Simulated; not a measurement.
# BH₃Br (doublet): PBE, r2SCAN, PBE0 over a scan of the distance Br1–H2 along a hydrogen transfer, cc-pVDZ

How well do these functionals follow the top wave-function level for BH₃Br (doublet) over a scan of the distance Br1–H2 along a hydrogen transfer?

Method: cc-pVDZ, all electrons in the functionals; program: unnamed code, Gaussian basis.

Plan: PBE, r2SCAN, PBE0, at 1.321 Å; 1.421 Å; 1.469 Å; 1.518 Å; 1.566 Å; 1.615 Å; 1.663 Å; 1.712 Å; 1.760 Å.

16 further runs of the same task are left out: 9 for a known fault of the program, 1 for a mislabelled method, 6 that didn't finish.

## Step 1: The geometry

The geometry derives from fragments relaxed apart (PBE0/def2-TZVP) and kept rigid, so it is no stationary point. A hydrogen atom is moved between rigid fragments. No spin-orbit coupling is included. The filled d shell of Br may be among the frozen orbitals whatever the setting's name suggests; the logs give the count.

5 atoms, charge 0, spin multiplicity 2.

Atoms are counted from 1 here; the program's logs count them from 0.

Bond lengths: Br1–H2 1.421 Å, B3–H4 1.191 Å, B3–H5 1.191 Å. Angles: H4–B3–H5 129.4°.

No dispersion term is added.

The geometry shown and the zero of energy belong to the point 1.421 Å. The yardstick, UCCSDT(Q), and other wave-function levels (R restricted, U unrestricted, valence and pair active spaces) come from earlier runs.

## Step 2: PBE, 1.321 Å

Contents of in.yaml:

```yaml
crystal:
  periodic: [false, false, false]
  atoms:
    - {symbol: Br, position_ang: [-0.426083, 0.000000, 0.000000]}
    - {symbol: H, position_ang: [0.894917, 0.000000, 0.000000]}
    - {symbol: B, position_ang: [2.503917, 0.000000, 0.000000]}
    - {symbol: H, position_ang: [3.012991, 0.000000, 1.077008]}
    - {symbol: H, position_ang: [3.012991, 0.000000, -1.077008]}
basis:
  gaussian: {orbitals: cc-pVDZ}
magnetization: {spin_polarized: true, initial_magnetization: 1}
hamiltonian: {xc: {name: PBE}}
output: {orbitals: {seedname: orbitals}}
```

Started as:

```console
$ dft run in.yaml --threads 1 --pin off --events-out ev --progress --plain --max-ram 2393MiB
```

Standard output, cut to the lines that bear on the results:

```text
Functional definition: PBE
  name "PBE"
  cite "Perdew, Burke & Ernzerhof, Phys. Rev. Lett. 77, 3865 (1996) doi:10.1103/PhysRevLett.77.3865"
  parent pbe
[...]
688 factors; their error is unknown
[...]
mean field -70755.13065344 eV, -2600.2030919640 hartree, gradient 7.6e-6 eV, S^2 0.752485; 4 other end points of the search recorded, 0 dependent functions left out
reference -70755.13068063 eV, -2600.2030929629 hartree; 22, 21 occupied and 34, 35 virtual orbitals, 688 factors
Total energy: -70755.13068063 eV, -2600.2030929629 hartree
```

It took 1.6 s on 1 thread of Intel Xeon 6975P-C, shared host.

From the report: ⟨S²⟩ of the determinant 0.752 (pure doublet: 0.75).

## Step 3: PBE, 1.421 Å

Contents of in.yaml:

```yaml
crystal:
  periodic: [false, false, false]
  atoms:
    - {symbol: Br, position_ang: [-0.427154, 0.000000, 0.000000]}
    - {symbol: H, position_ang: [0.993446, 0.000000, 0.000000]}
    - {symbol: B, position_ang: [2.502846, 0.000000, 0.000000]}
    - {symbol: H, position_ang: [3.011920, 0.000000, 1.077008]}
    - {symbol: H, position_ang: [3.011920, 0.000000, -1.077008]}
basis:
  gaussian: {orbitals: cc-pVDZ}
magnetization: {spin_polarized: true, initial_magnetization: 1}
hamiltonian: {xc: {name: PBE}}
output: {orbitals: {seedname: orbitals}}
```

Same command.

Standard output, cut to the lines that bear on the results:

```text
Functional definition: PBE
  name "PBE"
  cite "Perdew, Burke & Ernzerhof, Phys. Rev. Lett. 77, 3865 (1996) doi:10.1103/PhysRevLett.77.3865"
  parent pbe
[...]
688 factors; their error is unknown
[...]
mean field -70755.59737748 eV, -2600.2202437559 hartree, gradient 2.3e-5 eV, S^2 0.752514; 3 other end points of the search recorded, 0 dependent functions left out
reference -70755.59740450 eV, -2600.2202447489 hartree; 22, 21 occupied and 34, 35 virtual orbitals, 688 factors
Total energy: -70755.59740450 eV, -2600.2202447489 hartree
```

Wall time 1.6 s (1 thread of Intel Xeon 6975P-C, shared host).

From the report: ⟨S²⟩ of the determinant 0.753 (pure doublet: 0.75).

## Step 4: PBE, 1.469 Å

Contents of in.yaml:

```yaml
crystal:
  periodic: [false, false, false]
  atoms:
    - {symbol: Br, position_ang: [-0.427674, 0.000000, 0.000000]}
    - {symbol: H, position_ang: [1.041326, 0.000000, 0.000000]}
    - {symbol: B, position_ang: [2.502326, 0.000000, 0.000000]}
    - {symbol: H, position_ang: [3.011399, 0.000000, 1.077008]}
    - {symbol: H, position_ang: [3.011399, 0.000000, -1.077008]}
basis:
  gaussian: {orbitals: cc-pVDZ}
magnetization: {spin_polarized: true, initial_magnetization: 1}
hamiltonian: {xc: {name: PBE}}
output: {orbitals: {seedname: orbitals}}
```

Same command.

Standard output, cut to the lines that bear on the results:

```text
Functional definition: PBE
  name "PBE"
  cite "Perdew, Burke & Ernzerhof, Phys. Rev. Lett. 77, 3865 (1996) doi:10.1103/PhysRevLett.77.3865"
  parent pbe
[...]
688 factors; their error is unknown
[...]
mean field -70755.75055794 eV, -2600.2258730340 hartree, gradient 2.8e-5 eV, S^2 0.752443; 4 other end points of the search recorded, 0 dependent functions left out
reference -70755.75058489 eV, -2600.2258740244 hartree; 22, 21 occupied and 34, 35 virtual orbitals, 688 factors
Total energy: -70755.75058489 eV, -2600.2258740244 hartree
```

Wall time 1.7 s (1 thread of Intel Xeon 6975P-C, shared host).

From the report: ⟨S²⟩ of the determinant 0.752 (pure doublet: 0.75).

From 1.421 Å: -3.5 kcal/mol.

## Step 5: PBE, 1.518 Å

Contents of in.yaml:

```yaml
crystal:
  periodic: [false, false, false]
  atoms:
    - {symbol: Br, position_ang: [-0.428201, 0.000000, 0.000000]}
    - {symbol: H, position_ang: [1.089799, 0.000000, 0.000000]}
    - {symbol: B, position_ang: [2.501799, 0.000000, 0.000000]}
    - {symbol: H, position_ang: [3.010872, 0.000000, 1.077008]}
    - {symbol: H, position_ang: [3.010872, 0.000000, -1.077008]}
basis:
  gaussian: {orbitals: cc-pVDZ}
magnetization: {spin_polarized: true, initial_magnetization: 1}
hamiltonian: {xc: {name: PBE}}
output: {orbitals: {seedname: orbitals}}
```

Same command.

Standard output, cut to the lines that bear on the results:

```text
Functional definition: PBE
  name "PBE"
  cite "Perdew, Burke & Ernzerhof, Phys. Rev. Lett. 77, 3865 (1996) doi:10.1103/PhysRevLett.77.3865"
  parent pbe
[...]
688 factors; their error is unknown
[...]
mean field -70755.87206517 eV, -2600.2303383423 hartree, gradient 3.7e-5 eV, S^2 0.752310; 3 other end points of the search recorded, 0 dependent functions left out
reference -70755.87209205 eV, -2600.2303393300 hartree; 22, 21 occupied and 34, 35 virtual orbitals, 688 factors
Total energy: -70755.87209205 eV, -2600.2303393300 hartree
```

It took 1.6 s on 1 thread of Intel Xeon 6975P-C, shared host.

From the report: ⟨S²⟩ of the determinant 0.752 (pure doublet: 0.75).

From 1.421 Å: -6.3 kcal/mol.

## Step 6: PBE, 1.566 Å

Contents of in.yaml:

```yaml
crystal:
  periodic: [false, false, false]
  atoms:
    - {symbol: Br, position_ang: [-0.428717, 0.000000, 0.000000]}
    - {symbol: H, position_ang: [1.137283, 0.000000, 0.000000]}
    - {symbol: B, position_ang: [2.501283, 0.000000, 0.000000]}
    - {symbol: H, position_ang: [3.010356, 0.000000, 1.077008]}
    - {symbol: H, position_ang: [3.010356, 0.000000, -1.077008]}
basis:
  gaussian: {orbitals: cc-pVDZ}
magnetization: {spin_polarized: true, initial_magnetization: 1}
hamiltonian: {xc: {name: PBE}}
output: {orbitals: {seedname: orbitals}}
```

Launched as before.

Standard output, cut to the lines that bear on the results:

```text
Functional definition: PBE
  name "PBE"
  cite "Perdew, Burke & Ernzerhof, Phys. Rev. Lett. 77, 3865 (1996) doi:10.1103/PhysRevLett.77.3865"
  parent pbe
[...]
688 factors; their error is unknown
[...]
mean field -70755.96323688 eV, -2600.2336888409 hartree, gradient 4.7e-5 eV, S^2 0.752132; 3 other end points of the search recorded, 0 dependent functions left out
reference -70755.96326370 eV, -2600.2336898264 hartree; 22, 21 occupied and 34, 35 virtual orbitals, 688 factors
Total energy: -70755.96326370 eV, -2600.2336898264 hartree
```

It took 1.7 s on 1 thread of Intel Xeon 6975P-C, shared host.

From the report: ⟨S²⟩ of the determinant 0.752 (pure doublet: 0.75).

From 1.421 Å: -8.4 kcal/mol.

## Step 7: PBE, 1.615 Å

Contents of in.yaml:

```yaml
crystal:
  periodic: [false, false, false]
  atoms:
    - {symbol: Br, position_ang: [-0.429244, 0.000000, 0.000000]}
    - {symbol: H, position_ang: [1.185756, 0.000000, 0.000000]}
    - {symbol: B, position_ang: [2.500756, 0.000000, 0.000000]}
    - {symbol: H, position_ang: [3.009829, 0.000000, 1.077008]}
    - {symbol: H, position_ang: [3.009829, 0.000000, -1.077008]}
basis:
  gaussian: {orbitals: cc-pVDZ}
magnetization: {spin_polarized: true, initial_magnetization: 1}
hamiltonian: {xc: {name: PBE}}
output: {orbitals: {seedname: orbitals}}
```

Same command.

Standard output, cut to the lines that bear on the results:

```text
Functional definition: PBE
  name "PBE"
  cite "Perdew, Burke & Ernzerhof, Phys. Rev. Lett. 77, 3865 (1996) doi:10.1103/PhysRevLett.77.3865"
  parent pbe
[...]
688 factors; their error is unknown
[...]
mean field -70756.02835888 eV, -2600.2360820302 hartree, gradient 5.2e-6 eV, S^2 0.751928; 3 other end points of the search recorded, 0 dependent functions left out
reference -70756.02838564 eV, -2600.2360830137 hartree; 22, 21 occupied and 34, 35 virtual orbitals, 688 factors
Total energy: -70756.02838564 eV, -2600.2360830137 hartree
```

It took 1.7 s on 1 thread of Intel Xeon 6975P-C, shared host.

From the report: ⟨S²⟩ of the determinant 0.752 (pure doublet: 0.75).

From 1.421 Å: -9.9 kcal/mol.

## Step 8: PBE, 1.663 Å

Contents of in.yaml:

```yaml
crystal:
  periodic: [false, false, false]
  atoms:
    - {symbol: Br, position_ang: [-0.429760, 0.000000, 0.000000]}
    - {symbol: H, position_ang: [1.233240, 0.000000, 0.000000]}
    - {symbol: B, position_ang: [2.500240, 0.000000, 0.000000]}
    - {symbol: H, position_ang: [3.009313, 0.000000, 1.077008]}
    - {symbol: H, position_ang: [3.009313, 0.000000, -1.077008]}
basis:
  gaussian: {orbitals: cc-pVDZ}
magnetization: {spin_polarized: true, initial_magnetization: 1}
hamiltonian: {xc: {name: PBE}}
output: {orbitals: {seedname: orbitals}}
```

Launched as before.

Standard output, cut to the lines that bear on the results:

```text
Functional definition: PBE
  name "PBE"
  cite "Perdew, Burke & Ernzerhof, Phys. Rev. Lett. 77, 3865 (1996) doi:10.1103/PhysRevLett.77.3865"
  parent pbe
[...]
688 factors; their error is unknown
[...]
mean field -70756.06128379 eV, -2600.2372919983 hartree, gradient 2.5e-5 eV, S^2 0.751731; 3 other end points of the search recorded, 0 dependent functions left out
reference -70756.06131051 eV, -2600.2372929805 hartree; 22, 21 occupied and 34, 35 virtual orbitals, 688 factors
Total energy: -70756.06131051 eV, -2600.2372929805 hartree
```

It took 1.8 s on 1 thread of Intel Xeon 6975P-C, shared host.

From the report: ⟨S²⟩ of the determinant 0.752 (pure doublet: 0.75).

From 1.421 Å: -10.7 kcal/mol.

## Step 9: PBE, 1.712 Å

Contents of in.yaml:

```yaml
crystal:
  periodic: [false, false, false]
  atoms:
    - {symbol: Br, position_ang: [-0.430287, 0.000000, 0.000000]}
    - {symbol: H, position_ang: [1.281713, 0.000000, 0.000000]}
    - {symbol: B, position_ang: [2.499713, 0.000000, 0.000000]}
    - {symbol: H, position_ang: [3.008786, 0.000000, 1.077008]}
    - {symbol: H, position_ang: [3.008786, 0.000000, -1.077008]}
basis:
  gaussian: {orbitals: cc-pVDZ}
magnetization: {spin_polarized: true, initial_magnetization: 1}
hamiltonian: {xc: {name: PBE}}
output: {orbitals: {seedname: orbitals}}
```

Same command.

Standard output, cut to the lines that bear on the results:

```text
Functional definition: PBE
  name "PBE"
  cite "Perdew, Burke & Ernzerhof, Phys. Rev. Lett. 77, 3865 (1996) doi:10.1103/PhysRevLett.77.3865"
  parent pbe
[...]
688 factors; their error is unknown
[...]
mean field -70756.05613609 eV, -2600.2371028240 hartree, gradient 2.6e-5 eV, S^2 0.751552; 0 other end points of the search recorded, 0 dependent functions left out
reference -70756.05616281 eV, -2600.2371038057 hartree; 22, 21 occupied and 34, 35 virtual orbitals, 688 factors
Total energy: -70756.05616281 eV, -2600.2371038057 hartree
```

It took 0.87 s on 1 thread of Intel Xeon 6975P-C, shared host.

From the report: ⟨S²⟩ of the determinant 0.752 (pure doublet: 0.75).

From 1.421 Å: -10.6 kcal/mol.

## Step 10: PBE, 1.760 Å

Contents of in.yaml:

```yaml
crystal:
  periodic: [false, false, false]
  atoms:
    - {symbol: Br, position_ang: [-0.430803, 0.000000, 0.000000]}
    - {symbol: H, position_ang: [1.329197, 0.000000, 0.000000]}
    - {symbol: B, position_ang: [2.499197, 0.000000, 0.000000]}
    - {symbol: H, position_ang: [3.008270, 0.000000, 1.077008]}
    - {symbol: H, position_ang: [3.008270, 0.000000, -1.077008]}
basis:
  gaussian: {orbitals: cc-pVDZ}
magnetization: {spin_polarized: true, initial_magnetization: 1}
hamiltonian: {xc: {name: PBE}}
output: {orbitals: {seedname: orbitals}}
```

The command is unchanged.

Standard output, cut to the lines that bear on the results:

```text
Functional definition: PBE
  name "PBE"
  cite "Perdew, Burke & Ernzerhof, Phys. Rev. Lett. 77, 3865 (1996) doi:10.1103/PhysRevLett.77.3865"
  parent pbe
[...]
688 factors; their error is unknown
[...]
mean field -70756.00274045 eV, -2600.2351405703 hartree, gradient 2.5e-5 eV, S^2 0.751408; 0 other end points of the search recorded, 0 dependent functions left out
reference -70756.00276717 eV, -2600.2351415522 hartree; 22, 21 occupied and 34, 35 virtual orbitals, 688 factors
Total energy: -70756.00276717 eV, -2600.2351415522 hartree
```

Run time: 0.81 s. Hardware: 1 thread of Intel Xeon 6975P-C, shared host.

From the report: ⟨S²⟩ of the determinant 0.751 (pure doublet: 0.75).

From 1.421 Å: -9.3 kcal/mol.

## Step 11: r2SCAN, 1.321 Å

Contents of in.yaml:

```yaml
crystal:
  periodic: [false, false, false]
  atoms:
    - {symbol: Br, position_ang: [-0.426083, 0.000000, 0.000000]}
    - {symbol: H, position_ang: [0.894917, 0.000000, 0.000000]}
    - {symbol: B, position_ang: [2.503917, 0.000000, 0.000000]}
    - {symbol: H, position_ang: [3.012991, 0.000000, 1.077008]}
    - {symbol: H, position_ang: [3.012991, 0.000000, -1.077008]}
basis:
  gaussian: {orbitals: cc-pVDZ}
magnetization: {spin_polarized: true, initial_magnetization: 1}
hamiltonian: {xc: {name: r2SCAN}}
```

Same command.

Standard output, cut to the lines that bear on the results:

```text
Functional definition: r2SCAN
  name "r2SCAN"
  cite "Furness, Kaplan, Ning, Perdew & Sun, J. Phys. Chem. Lett. 11, 8208 (2020) doi:10.1021/acs.jpclett.0c02405"
  cite "Furness, Kaplan, Ning, Perdew & Sun, J. Phys. Chem. Lett. 11, 9248 (2020) doi:10.1021/acs.jpclett.0c03077"
  parent r2scan
[...]
688 factors; their error is unknown
[...]
mean field -70766.20527785 eV, -2600.6100769042 hartree, gradient 4.8e-5 eV, S^2 0.754831; 4 other end points of the search recorded, 0 dependent functions left out
reference -70766.20528673 eV, -2600.6100772304 hartree; 22, 21 occupied and 34, 35 virtual orbitals, 688 factors
Total energy: -70766.20528673 eV, -2600.6100772304 hartree
```

Wall time 3.5 s (1 thread of Intel Xeon 6975P-C, shared host).

From the report: ⟨S²⟩ of the determinant 0.755 (pure doublet: 0.75).

## Step 12: r2SCAN, 1.421 Å

Contents of in.yaml:

```yaml
crystal:
  periodic: [false, false, false]
  atoms:
    - {symbol: Br, position_ang: [-0.427154, 0.000000, 0.000000]}
    - {symbol: H, position_ang: [0.993446, 0.000000, 0.000000]}
    - {symbol: B, position_ang: [2.502846, 0.000000, 0.000000]}
    - {symbol: H, position_ang: [3.011920, 0.000000, 1.077008]}
    - {symbol: H, position_ang: [3.011920, 0.000000, -1.077008]}
basis:
  gaussian: {orbitals: cc-pVDZ}
magnetization: {spin_polarized: true, initial_magnetization: 1}
hamiltonian: {xc: {name: r2SCAN}}
output: {forces: true}
```

Launched as before.

Standard output:

```text
Functional definition: r2SCAN
  name "r2SCAN"
  cite "Furness, Kaplan, Ning, Perdew & Sun, J. Phys. Chem. Lett. 11, 8208 (2020) doi:10.1021/acs.jpclett.0c02405"
  cite "Furness, Kaplan, Ning, Perdew & Sun, J. Phys. Chem. Lett. 11, 9248 (2020) doi:10.1021/acs.jpclett.0c03077"
  parent r2scan
  parameter k0 = 0.174
  parameter k1 = 0.065
  parameter a1 = 4.9479
  exchange = r2scan_x(k0 = k0, k1 = k1, a1 = a1)
  correlation = r2scan_c
688 factors; their error is unknown
mean field evaluation 1: about -70766.1185 eV, gradient 7.7e0 eV
mean field evaluation 2: about -70766.3708 eV, gradient 6.0e0 eV
mean field evaluation 4: about -70766.6626 eV, gradient 5.6e-1 eV
mean field evaluation 8: about -70766.6341 eV, gradient 1.8e-2 eV
mean field evaluation 16: about -70766.4700 eV, gradient 1.8e0 eV
mean field -70766.63408910 eV, -2600.6258354270 hartree, gradient 2.6e-5 eV, S^2 0.755165; 1 other end points of the search recorded, 0 dependent functions left out
the calculation of the forces begins
reference -70766.63409792 eV, -2600.6258357512 hartree; 22, 21 occupied and 34, 35 virtual orbitals, 688 factors
Total energy: -70766.63409792 eV, -2600.6258357512 hartree
Atom 0 at    -0.427154     0.000000     0.000000 Å, force    -3.788949     0.000000    -0.000000 eV/Å
Atom 1 at     0.993446     0.000000     0.000000 Å, force     3.234352    -0.000000    -0.000000 eV/Å
Atom 2 at     2.502846     0.000000     0.000000 Å, force     0.431020     0.000000     0.000000 eV/Å
Atom 3 at     3.011920     0.000000     1.077008 Å, force     0.061789    -0.000000     0.221306 eV/Å
Atom 4 at     3.011920     0.000000    -1.077008 Å, force     0.061789    -0.000000    -0.221306 eV/Å
Dipole moment:     0.488358    -0.000000     0.000000 e Å
```

Run time: 2.3 s. Hardware: 1 thread of Intel Xeon 6975P-C, shared host.

From the report: ⟨S²⟩ of the determinant 0.755 (pure doublet: 0.75).

## Step 13: r2SCAN, 1.469 Å

Contents of in.yaml:

```yaml
crystal:
  periodic: [false, false, false]
  atoms:
    - {symbol: Br, position_ang: [-0.427674, 0.000000, 0.000000]}
    - {symbol: H, position_ang: [1.041326, 0.000000, 0.000000]}
    - {symbol: B, position_ang: [2.502326, 0.000000, 0.000000]}
    - {symbol: H, position_ang: [3.011399, 0.000000, 1.077008]}
    - {symbol: H, position_ang: [3.011399, 0.000000, -1.077008]}
basis:
  gaussian: {orbitals: cc-pVDZ}
magnetization: {spin_polarized: true, initial_magnetization: 1}
hamiltonian: {xc: {name: r2SCAN}}
```

Same command.

Standard output, cut to the lines that bear on the results:

```text
Functional definition: r2SCAN
  name "r2SCAN"
  cite "Furness, Kaplan, Ning, Perdew & Sun, J. Phys. Chem. Lett. 11, 8208 (2020) doi:10.1021/acs.jpclett.0c02405"
  cite "Furness, Kaplan, Ning, Perdew & Sun, J. Phys. Chem. Lett. 11, 9248 (2020) doi:10.1021/acs.jpclett.0c03077"
  parent r2scan
[...]
688 factors; their error is unknown
[...]
mean field -70766.77308027 eV, -2600.6309432583 hartree, gradient 2.7e-5 eV, S^2 0.755178; 1 other end points of the search recorded, 0 dependent functions left out
reference -70766.77308906 eV, -2600.6309435815 hartree; 22, 21 occupied and 34, 35 virtual orbitals, 688 factors
Total energy: -70766.77308906 eV, -2600.6309435815 hartree
```

It took 2.1 s on 1 thread of Intel Xeon 6975P-C, shared host.

From the report: ⟨S²⟩ of the determinant 0.755 (pure doublet: 0.75).

From 1.421 Å: -3.2 kcal/mol.

## Step 14: r2SCAN, 1.518 Å

Contents of in.yaml:

```yaml
crystal:
  periodic: [false, false, false]
  atoms:
    - {symbol: Br, position_ang: [-0.428201, 0.000000, 0.000000]}
    - {symbol: H, position_ang: [1.089799, 0.000000, 0.000000]}
    - {symbol: B, position_ang: [2.501799, 0.000000, 0.000000]}
    - {symbol: H, position_ang: [3.010872, 0.000000, 1.077008]}
    - {symbol: H, position_ang: [3.010872, 0.000000, -1.077008]}
basis:
  gaussian: {orbitals: cc-pVDZ}
magnetization: {spin_polarized: true, initial_magnetization: 1}
hamiltonian: {xc: {name: r2SCAN}}
output: {forces: true}
```

The command is unchanged.

Standard output:

```text
Functional definition: r2SCAN
  name "r2SCAN"
  cite "Furness, Kaplan, Ning, Perdew & Sun, J. Phys. Chem. Lett. 11, 8208 (2020) doi:10.1021/acs.jpclett.0c02405"
  cite "Furness, Kaplan, Ning, Perdew & Sun, J. Phys. Chem. Lett. 11, 9248 (2020) doi:10.1021/acs.jpclett.0c03077"
  parent r2scan
  parameter k0 = 0.174
  parameter k1 = 0.065
  parameter a1 = 4.9479
  exchange = r2scan_x(k0 = k0, k1 = k1, a1 = a1)
  correlation = r2scan_c
688 factors; their error is unknown
mean field evaluation 1: about -70766.3433 eV, gradient 7.8e0 eV
mean field evaluation 2: about -70766.5127 eV, gradient 7.0e0 eV
mean field evaluation 4: about -70766.9124 eV, gradient 5.2e-1 eV
mean field evaluation 8: about -70766.8845 eV, gradient 1.9e-2 eV
mean field evaluation 16: about -70765.6457 eV, gradient 7.3e0 eV
mean field -70766.88447172 eV, -2600.6350368187 hartree, gradient 3.0e-5 eV, S^2 0.755071; 1 other end points of the search recorded, 0 dependent functions left out
the calculation of the forces begins
reference -70766.88448048 eV, -2600.6350371407 hartree; 22, 21 occupied and 34, 35 virtual orbitals, 688 factors
Total energy: -70766.88448048 eV, -2600.6350371407 hartree
Atom 0 at    -0.428201     0.000000     0.000000 Å, force    -2.384727    -0.000000    -0.000000 eV/Å
Atom 1 at     1.089799     0.000000     0.000000 Å, force     2.019391     0.000000    -0.000000 eV/Å
Atom 2 at     2.501799     0.000000     0.000000 Å, force     0.225183    -0.000000     0.000000 eV/Å
Atom 3 at     3.010872     0.000000     1.077008 Å, force     0.070077     0.000000     0.202972 eV/Å
Atom 4 at     3.010872     0.000000    -1.077008 Å, force     0.070077     0.000000    -0.202972 eV/Å
Dipole moment:     0.521922     0.000000     0.000000 e Å
```

Run time: 2.4 s. Hardware: 1 thread of Intel Xeon 6975P-C, shared host.

From the report: ⟨S²⟩ of the determinant 0.755 (pure doublet: 0.75).

From 1.421 Å: -5.8 kcal/mol.

(Part 1 of 3 ends here.)
